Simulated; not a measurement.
# CH₉N₃OZr: one molecule under many settings

How do the results and run time of CH₉N₃OZr respond when the settings are drawn wide?

Program: an electronic-structure code, Gaussian basis. Level of theory: the settings change from run to run. These are calculated values, not measurements.

## 1. The molecule

The structure was relaxed beforehand with PBE0-D4 in a triple-zeta def2 set. Zr takes a core potential in def2 sets; no spin-orbit term is included.

SMILES `C[O][Zr]([NH2])([NH2])[NH2]`, 15 atoms, charge 0, spin multiplicity 1.

Atoms are counted from 1 here; the program's logs count them from 0.

Bond lengths: C1–O2 1.385 Å, C1–H7 1.096 Å, C1–H8 1.096 Å, C1–H9 1.096 Å, O2–Zr3 1.928 Å, Zr3–N4 2.049 Å, Zr3–N5 2.049 Å, Zr3–N6 2.049 Å, N4–H10 1.010 Å, N4–H11 1.011 Å, N5–H12 1.011 Å, N5–H13 1.010 Å, N6–H14 1.010 Å, N6–H15 1.011 Å. Angles: O2–C1–H7 110.8°, O2–C1–H8 110.8°, O2–C1–H9 110.8°, H7–C1–H8 108.1°, H7–C1–H9 108.1°, H8–C1–H9 108.1°, C1–O2–Zr3 179.9°, O2–Zr3–N4 111.5°, O2–Zr3–N5 111.5°, O2–Zr3–N6 111.5°, N4–Zr3–N5 107.3°, N4–Zr3–N6 107.4°, N5–Zr3–N6 107.4°, Zr3–N4–H10 124.9°, Zr3–N4–H11 126.1°, H10–N4–H11 108.5°, Zr3–N5–H12 126.1°, Zr3–N5–H13 124.9° and more.

## 2. r2SCANh/def2-TZVPD

Options: a point charge of -1.00 e beside it.

The input, in.yaml:

```yaml
crystal:
  periodic: [false, false, false]
  atoms:
    - {symbol: C, position_ang: [-0.678839, -1.836027, 1.925217]}
    - {symbol: O, position_ang: [-0.338318, -0.908894, 0.953807]}
    - {symbol: Zr, position_ang: [0.139988, 0.380118, -0.398400]}
    - {symbol: N, position_ang: [1.095427, -0.507660, -1.978735]}
    - {symbol: N, position_ang: [1.396132, 1.818139, 0.344913]}
    - {symbol: N, position_ang: [-1.512703, 1.336446, -1.141649]}
    - {symbol: H, position_ang: [-0.110195, -2.764216, 1.795013]}
    - {symbol: H, position_ang: [-1.746124, -2.081081, 1.873390]}
    - {symbol: H, position_ang: [-0.467906, -1.445893, 2.927784]}
    - {symbol: H, position_ang: [1.946489, -0.167821, -2.404335]}
    - {symbol: H, position_ang: [0.877000, -1.411218, -2.376185]}
    - {symbol: H, position_ang: [2.142455, 1.671209, 1.010879]}
    - {symbol: H, position_ang: [1.284663, 2.812317, 0.203044]}
    - {symbol: H, position_ang: [-1.703394, 1.482132, -2.123162]}
    - {symbol: H, position_ang: [-2.324673, 1.622460, -0.611570]}
basis:
  gaussian: {orbitals: def2-TZVPD, point_charges: [{charge: -1.00, position_ang: [5.967, 0.191, 0.498]}]}
hamiltonian: {xc: {name: r2SCANh}}
output: {forces: true}
```

The run is started by

```sh
> dft run in.yaml --threads 4 --pin off --events-out ev --progress --plain --max-ram 11315MiB
```

The program printed:

```text
Functional definition: r2SCANh
  name "r2SCANh"
  cite "Bursch, Neugebauer, Ehlert & Grimme, J. Chem. Phys. 156, 134105 (2022) doi:10.1063/5.0086040"
  cite "Furness, Kaplan, Ning, Perdew & Sun, J. Phys. Chem. Lett. 11, 8208 (2020) doi:10.1021/acs.jpclett.0c02405"
  cite "Furness, Kaplan, Ning, Perdew & Sun, J. Phys. Chem. Lett. 11, 9248 (2020) doi:10.1021/acs.jpclett.0c03077"
  parent r2scan
  parameter a = 0.1
  parameter k0 = 0.174
  parameter k1 = 0.065
  parameter a1 = 4.9479
  exchange = (1 - a)*r2scan_x(k0 = k0, k1 = k1, a1 = a1) + a*exact_x
  correlation = r2scan_c
1675 factors; their error is unknown
mean field evaluation 1: about -8956.0360 eV, gradient 1.2e2 eV
mean field evaluation 2: about -8850.5672 eV, gradient 2.5e2 eV
mean field evaluation 4: about -8984.3527 eV, gradient 1.7e1 eV
mean field evaluation 8: about -8985.0284 eV, gradient 2.0e-1 eV
mean field evaluation 16: about -8985.0207 eV, gradient 1.2e-3 eV
mean field -8985.02064743 eV, -330.1934185275 hartree, gradient 2.9e-5 eV, S^2 0.000000; 0 other end points of the search recorded, 0 dependent functions left out
the calculation of the forces begins
reference -8985.02067311 eV, -330.1934194709 hartree; 28, 28 occupied and 281, 281 virtual orbitals, 1675 factors
Total energy: -8985.02067311 eV, -330.1934194709 hartree
Atom 0 at    -0.678839    -1.836027     1.925217 Å, force     0.046100    -0.041813     0.043610 eV/Å
Atom 1 at    -0.338318    -0.908894     0.953807 Å, force    -0.229832    -0.212537     0.186164 eV/Å
Atom 2 at     0.139988     0.380118    -0.398400 Å, force     0.861745     0.154543     0.062442 eV/Å
Atom 3 at     1.095427    -0.507660    -1.978735 Å, force    -0.230176     0.042252    -0.168795 eV/Å
Atom 4 at     1.396132     1.818139     0.344913 Å, force    -0.405390    -0.007537     0.012015 eV/Å
Atom 5 at    -1.512703     1.336446    -1.141649 Å, force    -0.352865     0.137564    -0.143236 eV/Å
Atom 6 at    -0.110195    -2.764216     1.795013 Å, force    -0.010741     0.045794     0.016254 eV/Å
Atom 7 at    -1.746124    -2.081081     1.873390 Å, force    -0.004268    -0.000764     0.000977 eV/Å
Atom 8 at    -0.467906    -1.445893     2.927784 Å, force     0.006682    -0.022366    -0.034948 eV/Å
Atom 9 at     1.946489    -0.167821    -2.404335 Å, force     0.092570    -0.048112     0.111113 eV/Å
Atom 10 at     0.877000    -1.411218    -2.376185 Å, force     0.051741     0.007125     0.021179 eV/Å
Atom 11 at     2.142455     1.671209     1.010879 Å, force     0.184973    -0.075722    -0.116903 eV/Å
Atom 12 at     1.284663     2.812317     0.203044 Å, force     0.044942    -0.019874    -0.006096 eV/Å
Atom 13 at    -1.703394     1.482132    -2.123162 Å, force    -0.019897     0.006820     0.032873 eV/Å
Atom 14 at    -2.324673     1.622460    -0.611570 Å, force     0.008654     0.019802    -0.036629 eV/Å
Dipole moment:     0.295670    -0.058744     0.110654 e Å
```

Run time: 12 s. Hardware: 4 threads of Arm Neoverse V2, shared host; peak memory 1.2 GiB.

Largest force 0.878 eV/Å, dipole 1.54 D.

## 3. HF/def2-mTZVPP

Set apart from the defaults: charge +1, multiplicity 2, restricted open-shell orbitals, high accuracy.

in.yaml, as its differences from that of step 2:

```diff
@@ -19,4 +19,7 @@
 basis:
-  gaussian: {orbitals: def2-TZVPD, point_charges: [{charge: -1.00, position_ang: [5.967, 0.191, 0.498]}]}
-hamiltonian: {xc: {name: r2SCANh}}
+  gaussian: {orbitals: def2-mTZVPP}
+total_charge: 1
+magnetization: {spin_polarized: false, initial_magnetization: 1}
+hamiltonian: {xc: {name: HF}}
+accuracy: high
 output: {forces: true}
```

The command is unchanged.

The program printed:

```text
Functional definition: HF
  name "HF"
  cite "Fock, Z. Phys. 61, 126 (1930) doi:10.1007/BF01340294"
  parent pbe
  exchange = exact_x
  correlation = 0
4133 factors; integrals over basis functions are off by at most 2.9e-8 eV
mean field evaluation 1: about -8908.9047 eV, gradient 7.4e1 eV
mean field evaluation 2: about -8908.9744 eV, gradient 7.4e1 eV
mean field evaluation 4: about -8919.0815 eV, gradient 7.6e0 eV
mean field evaluation 8: about -8919.2397 eV, gradient 9.9e-1 eV
mean field evaluation 16: about -8920.5493 eV, gradient 4.4e0 eV
mean field evaluation 32: about -8666.8900 eV, gradient 2.2e2 eV
mean field evaluation 64: about -8908.3005 eV, gradient 7.6e1 eV
mean field evaluation 96: about -8914.0934 eV, gradient 5.3e1 eV
mean field evaluation 128: about -8919.2337 eV, gradient 4.6e-8 eV
mean field evaluation 160: about -8914.8589 eV, gradient 4.1e1 eV
mean field -8920.62186119 eV, -327.8268067840 hartree, gradient 8.4e-9 eV, S^2 0.750000; 5 other end points of the search recorded, 0 dependent functions left out
the calculation of the forces begins
reference -8920.62186119 eV, -327.8268067840 hartree; 28, 27 occupied and 165, 166 virtual orbitals, 4133 factors
Total energy: -8920.62186119 eV, -327.8268067840 hartree
Atom 0 at    -0.678839    -1.836027     1.925217 Å, force    -0.339219    -0.698304     0.882033 eV/Å
Atom 1 at    -0.338318    -0.908894     0.953807 Å, force     0.598878     0.445771    -1.093706 eV/Å
Atom 2 at     0.139988     0.380118    -0.398400 Å, force    -3.364412     2.912007     5.080492 eV/Å
Atom 3 at     1.095427    -0.507660    -1.978735 Å, force     2.474929    -2.334747    -3.543719 eV/Å
Atom 4 at     1.396132     1.818139     0.344913 Å, force     0.274582    -0.137685    -0.207464 eV/Å
Atom 5 at    -1.512703     1.336446    -1.141649 Å, force     0.087725    -0.250499    -0.228449 eV/Å
Atom 6 at    -0.110195    -2.764216     1.795013 Å, force    -0.181616     0.414181    -0.014882 eV/Å
Atom 7 at    -1.746124    -2.081081     1.873390 Å, force     0.439043     0.170785    -0.057567 eV/Å
Atom 8 at    -0.467906    -1.445893     2.927784 Å, force    -0.050808    -0.082550    -0.467560 eV/Å
Atom 9 at     1.946489    -0.167821    -2.404335 Å, force     0.001010     0.014700    -0.156878 eV/Å
Atom 10 at     0.877000    -1.411218    -2.376185 Å, force     0.000040     0.009019    -0.147209 eV/Å
Atom 11 at     2.142455     1.671209     1.010879 Å, force    -0.408853     0.100355    -0.253691 eV/Å
Atom 12 at     1.284663     2.812317     0.203044 Å, force     0.057451    -0.478531     0.060295 eV/Å
Atom 13 at    -1.703394     1.482132    -2.123162 Å, force     0.029657     0.120077     0.436096 eV/Å
Atom 14 at    -2.324673     1.622460    -0.611570 Å, force     0.381595    -0.204580    -0.287790 eV/Å
Dipole moment:     0.651382    -0.468023    -1.109857 e Å
```

Wall time 24 s (4 threads of Arm Neoverse V2, shared host); peak memory 1.2 GiB.

Largest force 6.754 eV/Å.

## 4. PBEsol/x2c-TZVPPall

Options: multiplicity 3, restricted open-shell orbitals, atoms shaken by 0.15 Å, a point charge of 0.50 e beside it, D3(BJ) dispersion.

The input, in.yaml:

```yaml
crystal:
  periodic: [false, false, false]
  atoms:
    - {symbol: C, position_ang: [-0.791956, -1.853733, 1.912662]}
    - {symbol: O, position_ang: [-0.213167, -0.769775, 1.000797]}
    - {symbol: Zr, position_ang: [0.130406, 0.316998, -0.481674]}
    - {symbol: N, position_ang: [1.032955, -0.503062, -2.093291]}
    - {symbol: N, position_ang: [1.533595, 2.051883, 0.372847]}
    - {symbol: N, position_ang: [-1.478712, 1.222610, -1.085299]}
    - {symbol: H, position_ang: [-0.065612, -2.676129, 1.674845]}
    - {symbol: H, position_ang: [-1.769069, -2.086495, 1.871495]}
    - {symbol: H, position_ang: [-0.574741, -1.883885, 2.870866]}
    - {symbol: H, position_ang: [1.966587, -0.110434, -2.345801]}
    - {symbol: H, position_ang: [0.983682, -1.536183, -2.704936]}
    - {symbol: H, position_ang: [1.844059, 1.579730, 1.106400]}
    - {symbol: H, position_ang: [1.428167, 2.697179, 0.248252]}
    - {symbol: H, position_ang: [-1.779296, 1.166418, -2.349089]}
    - {symbol: H, position_ang: [-2.172091, 1.624525, -0.483137]}
basis:
  gaussian: {orbitals: x2c-TZVPPall, point_charges: [{charge: 0.50, position_ang: [6.297, 0.728, 0.054]}]}
magnetization: {spin_polarized: false, initial_magnetization: 2}
hamiltonian: {xc: {name: PBEsol}, dispersion: d3bj}
output: {forces: true}
```

Same command.

The program printed:

```text
Functional definition: PBEsol
  name "PBEsol"
  cite "Perdew et al., Phys. Rev. Lett. 100, 136406 (2008) doi:10.1103/PhysRevLett.100.136406"
  cite "Perdew, Burke & Ernzerhof, Phys. Rev. Lett. 77, 3865 (1996) doi:10.1103/PhysRevLett.77.3865"
  parent pbesol
  exchange = pbesol_x
  correlation = pbesol_c
1866 factors; their error is unknown
mean field evaluation 1: about -105467.8885 eV, gradient 1.4e2 eV
mean field evaluation 2: about -105094.2617 eV, gradient 3.4e2 eV
mean field evaluation 4: about -105492.0438 eV, gradient 9.1e1 eV
mean field evaluation 8: about -105506.1182 eV, gradient 3.8e1 eV
mean field evaluation 16: about -105467.8887 eV, gradient 1.4e2 eV
mean field evaluation 32: about -105511.7593 eV, gradient 1.5e-4 eV
mean field evaluation 64: about -105508.2307 eV, gradient 2.3e1 eV
mean field evaluation 96: about -105511.6390 eV, gradient 5.3e0 eV
mean field evaluation 128: about -105511.5741 eV, gradient 3.1e0 eV
mean field evaluation 160: about -105464.1083 eV, gradient 1.2e2 eV
mean field evaluation 192: about -105511.7189 eV, gradient 1.4e0 eV
mean field evaluation 224: about -105511.4547 eV, gradient 5.3e0 eV
mean field evaluation 256: about -105511.0410 eV, gradient 7.2e0 eV
mean field evaluation 288: about -105511.5048 eV, gradient 8.2e0 eV
mean field -105511.78025700 eV, -3877.4864059916 hartree, gradient 2.7e-6 eV, S^2 2.000000; 22 other end points of the search recorded, 0 dependent functions left out
the calculation of the forces begins
reference -105511.78034347 eV, -3877.4864091693 hartree; 43, 41 occupied and 317, 319 virtual orbitals, 1866 factors
Total energy: -105511.91495865 eV, -3877.4913561859 hartree
Relativity: scalar
Atom 0 at    -0.791956    -1.853733     1.912662 Å, force     5.319348     0.507211    -5.874874 eV/Å
Atom 1 at    -0.213167    -0.769775     1.000797 Å, force    -1.656764    -2.492648     3.539788 eV/Å
Atom 2 at     0.130406     0.316998    -0.481674 Å, force     2.181463     2.502664     1.326081 eV/Å
Atom 3 at     1.032955    -0.503062    -2.093291 Å, force     1.153323    -3.827348    -2.893630 eV/Å
Atom 4 at     1.533595     2.051883     0.372847 Å, force     4.831750   -52.825998     4.779018 eV/Å
Atom 5 at    -1.478712     1.222610    -1.085299 Å, force    -0.927166    -0.392330    -3.630607 eV/Å
Atom 6 at    -0.065612    -2.676129     1.674845 Å, force    -1.133794    -0.314798    -0.613570 eV/Å
Atom 7 at    -1.769069    -2.086495     1.871495 Å, force    -3.830082    -0.537543    -1.317066 eV/Å
Atom 8 at    -0.574741    -1.883885     2.870866 Å, force     1.400808     1.848541     5.406713 eV/Å
Atom 9 at     1.966587    -0.110434    -2.345801 Å, force    -0.676211    -0.229621    -0.028360 eV/Å
Atom 10 at     0.983682    -1.536183    -2.704936 Å, force    -0.077982     3.011977     1.588454 eV/Å
Atom 11 at     1.844059     1.579730     1.106400 Å, force     2.033576    -1.294482     4.468544 eV/Å
Atom 12 at     1.428167     2.697179     0.248252 Å, force    -7.781075    52.929827    -9.366508 eV/Å
Atom 13 at    -1.779296     1.166418    -2.349089 Å, force     0.350707     0.708044     2.627043 eV/Å
Atom 14 at    -2.172091     1.624525    -0.483137 Å, force    -1.162506     0.399042     0.000416 eV/Å
Dipole moment:    -0.189127    -0.311872     0.563476 e Å
```

It took 1.8 min on 4 threads of Arm Neoverse V2, shared host; peak memory 1.8 GiB.

Largest force 54.312 eV/Å, dipole 3.22 D.

## 5. B2GP-PLYP/def2-TZVPP

Options: charge +1, multiplicity 2, high accuracy, the search for lower states set to light.

The input, in.yaml:

```yaml
crystal:
  periodic: [false, false, false]
  atoms:
    - {symbol: C, position_ang: [-0.678839, -1.836027, 1.925217]}
    - {symbol: O, position_ang: [-0.338318, -0.908894, 0.953807]}
    - {symbol: Zr, position_ang: [0.139988, 0.380118, -0.398400]}
    - {symbol: N, position_ang: [1.095427, -0.507660, -1.978735]}
    - {symbol: N, position_ang: [1.396132, 1.818139, 0.344913]}
    - {symbol: N, position_ang: [-1.512703, 1.336446, -1.141649]}
    - {symbol: H, position_ang: [-0.110195, -2.764216, 1.795013]}
    - {symbol: H, position_ang: [-1.746124, -2.081081, 1.873390]}
    - {symbol: H, position_ang: [-0.467906, -1.445893, 2.927784]}
    - {symbol: H, position_ang: [1.946489, -0.167821, -2.404335]}
    - {symbol: H, position_ang: [0.877000, -1.411218, -2.376185]}
    - {symbol: H, position_ang: [2.142455, 1.671209, 1.010879]}
    - {symbol: H, position_ang: [1.284663, 2.812317, 0.203044]}
    - {symbol: H, position_ang: [-1.703394, 1.482132, -2.123162]}
    - {symbol: H, position_ang: [-2.324673, 1.622460, -0.611570]}
basis:
  gaussian: {orbitals: def2-TZVPP}
total_charge: 1
magnetization: {spin_polarized: true, initial_magnetization: 1}
hamiltonian: {xc: {name: B2GP-PLYP}}
accuracy: high
scf: {lower_state_search: light}
output: {forces: true}
```

Same command.

The program printed:

```text
Functional definition: B2GP-PLYP
  name "B2GP-PLYP"
  cite "Karton, Tarnopolsky, Lamère, Schatz & Martin, J. Phys. Chem. A 112, 12868 (2008) doi:10.1021/jp801805p"
  cite "Becke, Phys. Rev. A 38, 3098 (1988) doi:10.1103/PhysRevA.38.3098"
  cite "Lee, Yang & Parr, Phys. Rev. B 37, 785 (1988) doi:10.1103/PhysRevB.37.785"
  parameter a = 0.65
  parameter c = 0.36
  exchange = (1 - a)*b88_x + a*exact_x
  correlation = (1 - c)*lyp_c + c*(mp2_os + mp2_ss)
6111 factors; integrals over basis functions are off by at most 6.9e-8 eV
mean field evaluation 1: about -8936.1510 eV, gradient 7.1e1 eV
mean field evaluation 2: about -8936.2595 eV, gradient 7.1e1 eV
mean field evaluation 4: about -8953.9043 eV, gradient 1.5e1 eV
mean field evaluation 8: about -8954.8141 eV, gradient 5.0e-1 eV
mean field evaluation 16: about -8954.8222 eV, gradient 4.7e-2 eV
mean field evaluation 32: about -8954.8471 eV, gradient 7.3e-1 eV
mean field -8955.09014760 eV, -329.0934929460 hartree, gradient 2.3e-8 eV, S^2 0.757457; 2 other end points of the search recorded, 0 dependent functions left out
5 core orbitals not correlated: weight in the atoms' cores, before any rotation towards them, 1.000 or more for the frozen orbitals, at most 0.000 for the correlated occupied ones
reference -8955.09017728 eV, -329.0934940369 hartree; 23, 22 occupied and 309, 310 virtual orbitals, 6111 factors
second order -43.00927447 eV of doubles, -0.00000000 eV of singles
the calculation of the forces begins
Total energy: -8970.57351609 eV, -329.6624962431 hartree
Atom 0 at    -0.678839    -1.836027     1.925217 Å, force    -0.213738    -1.001840     1.032044 eV/Å
Atom 1 at    -0.338318    -0.908894     0.953807 Å, force     0.012314     1.397309    -1.484782 eV/Å
Atom 2 at     0.139988     0.380118    -0.398400 Å, force     4.436065    -2.382357     2.269836 eV/Å
Atom 3 at     1.095427    -0.507660    -1.978735 Å, force    -0.623900     0.378737     0.282040 eV/Å
Atom 4 at     1.396132     1.818139     0.344913 Å, force    -0.670666    -0.479106    -0.190229 eV/Å
Atom 5 at    -1.512703     1.336446    -1.141649 Å, force    -2.825587     1.103326    -1.157497 eV/Å
Atom 6 at    -0.110195    -2.764216     1.795013 Å, force    -0.112950     0.273690    -0.043249 eV/Å
Atom 7 at    -1.746124    -2.081081     1.873390 Å, force     0.266962     0.115316    -0.078317 eV/Å
Atom 8 at    -0.467906    -1.445893     2.927784 Å, force    -0.015964    -0.017593    -0.309360 eV/Å
Atom 9 at     1.946489    -0.167821    -2.404335 Å, force     0.017237     0.015086    -0.041073 eV/Å
Atom 10 at     0.877000    -1.411218    -2.376185 Å, force     0.065514    -0.079661     0.063865 eV/Å
Atom 11 at     2.142455     1.671209     1.010879 Å, force    -0.084555     0.030994     0.117589 eV/Å
Atom 12 at     1.284663     2.812317     0.203044 Å, force     0.227847     0.096469    -0.203139 eV/Å
Atom 13 at    -1.703394     1.482132    -2.123162 Å, force    -0.096817     0.337808    -0.403886 eV/Å
Atom 14 at    -2.324673     1.622460    -0.611570 Å, force    -0.381763     0.211821     0.146159 eV/Å
Dipole moment:    -0.800739     0.576366    -0.476571 e Å
```

Run time: 4.8 min. Hardware: 4 threads of Arm Neoverse V2, shared host; peak memory 4.7 GiB.

Largest force 5.523 eV/Å, ⟨S²⟩ 0.757.

## 6. revPBE/def2-SVP

This run has a point charge of 1.00 e beside it, the search for lower states set to off.

in.yaml, as its differences from that of step 5:

```diff
@@ -19,8 +19,5 @@
 basis:
-  gaussian: {orbitals: def2-TZVPP}
-total_charge: 1
-magnetization: {spin_polarized: true, initial_magnetization: 1}
-hamiltonian: {xc: {name: B2GP-PLYP}}
-accuracy: high
-scf: {lower_state_search: light}
+  gaussian: {orbitals: def2-SVP, point_charges: [{charge: 1.00, position_ang: [6.157, 0.852, 0.409]}]}
+hamiltonian: {xc: {name: revPBE}}
+scf: {lower_state_search: off}
 output: {forces: true}
```

The command is unchanged.

The program printed:

```text
Functional definition: revPBE
  name "revPBE"
  cite "Zhang & Yang, Phys. Rev. Lett. 80, 890 (1998) doi:10.1103/PhysRevLett.80.890"
  cite "Perdew, Burke & Ernzerhof, Phys. Rev. Lett. 77, 3865 (1996) doi:10.1103/PhysRevLett.77.3865"
  parameter kappa = 1.245
  parameter beta = 0.06672455060314922
  exchange = pbe_x(kappa = kappa, mu = beta*pi^2/3)
  correlation = pbe_c(beta = beta)
these checks for a lower state are left out or cut short: stability, starts, cluster_reference, orbital_swaps, neighbouring_geometries, increment
1617 factors; their error is unknown
mean field evaluation 1: about -8948.7316 eV, gradient 1.2e2 eV
mean field evaluation 2: about -8772.0928 eV, gradient 2.8e2 eV
mean field evaluation 4: about -8976.4919 eV, gradient 3.4e1 eV
mean field evaluation 8: about -8978.7624 eV, gradient 5.5e-1 eV
mean field evaluation 16: about -8978.7063 eV, gradient 1.0e-3 eV
mean field -8978.70629961 eV, -329.9613705248 hartree, gradient 1.5e-6 eV, S^2 0.000000; 0 other end points of the search recorded, 0 dependent functions left out
the calculation of the forces begins
reference -8978.70642178 eV, -329.9613750147 hartree; 28, 28 occupied and 118, 118 virtual orbitals, 1617 factors
Total energy: -8978.70642178 eV, -329.9613750147 hartree
Atom 0 at    -0.678839    -1.836027     1.925217 Å, force    -0.034056     0.040460    -0.048037 eV/Å
Atom 1 at    -0.338318    -0.908894     0.953807 Å, force     0.182982     0.153756    -0.110676 eV/Å
Atom 2 at     0.139988     0.380118    -0.398400 Å, force    -0.659326    -0.073557    -0.229572 eV/Å
Atom 3 at     1.095427    -0.507660    -1.978735 Å, force    -0.046233     0.234097     0.393041 eV/Å
Atom 4 at     1.396132     1.818139     0.344913 Å, force     0.233986    -0.207363    -0.298816 eV/Å
Atom 5 at    -1.512703     1.336446    -1.141649 Å, force     0.695553    -0.179331     0.264681 eV/Å
Atom 6 at    -0.110195    -2.764216     1.795013 Å, force     0.278492    -0.555834    -0.026116 eV/Å
Atom 7 at    -1.746124    -2.081081     1.873390 Å, force    -0.562648    -0.172756     0.024408 eV/Å
Atom 8 at    -0.467906    -1.445893     2.927784 Å, force     0.081908     0.164254     0.590509 eV/Å
Atom 9 at     1.946489    -0.167821    -2.404335 Å, force     0.529847     0.193147    -0.455117 eV/Å
Atom 10 at     0.877000    -1.411218    -2.376185 Å, force    -0.142969    -0.650720    -0.339796 eV/Å
Atom 11 at     2.142455     1.671209     1.010879 Å, force     0.408763     0.004302     0.628669 eV/Å
Atom 12 at     1.284663     2.812317     0.203044 Å, force    -0.078124     0.737942    -0.017150 eV/Å
Atom 13 at    -1.703394     1.482132    -2.123162 Å, force    -0.205083     0.117694    -0.707230 eV/Å
Atom 14 at    -2.324673     1.622460    -0.611570 Å, force    -0.629179     0.197853     0.356420 eV/Å
Dipole moment:    -0.301714    -0.097695     0.028178 e Å
Checks for a lower state left out: stability, starts, cluster_reference, orbital_swaps, neighbouring_geometries, increment
```

Wall time 1.4 s (4 threads of Arm Neoverse V2, shared host).

Largest force 0.766 eV/Å, dipole 1.53 D.

(Part 1 of 2 ends here.)
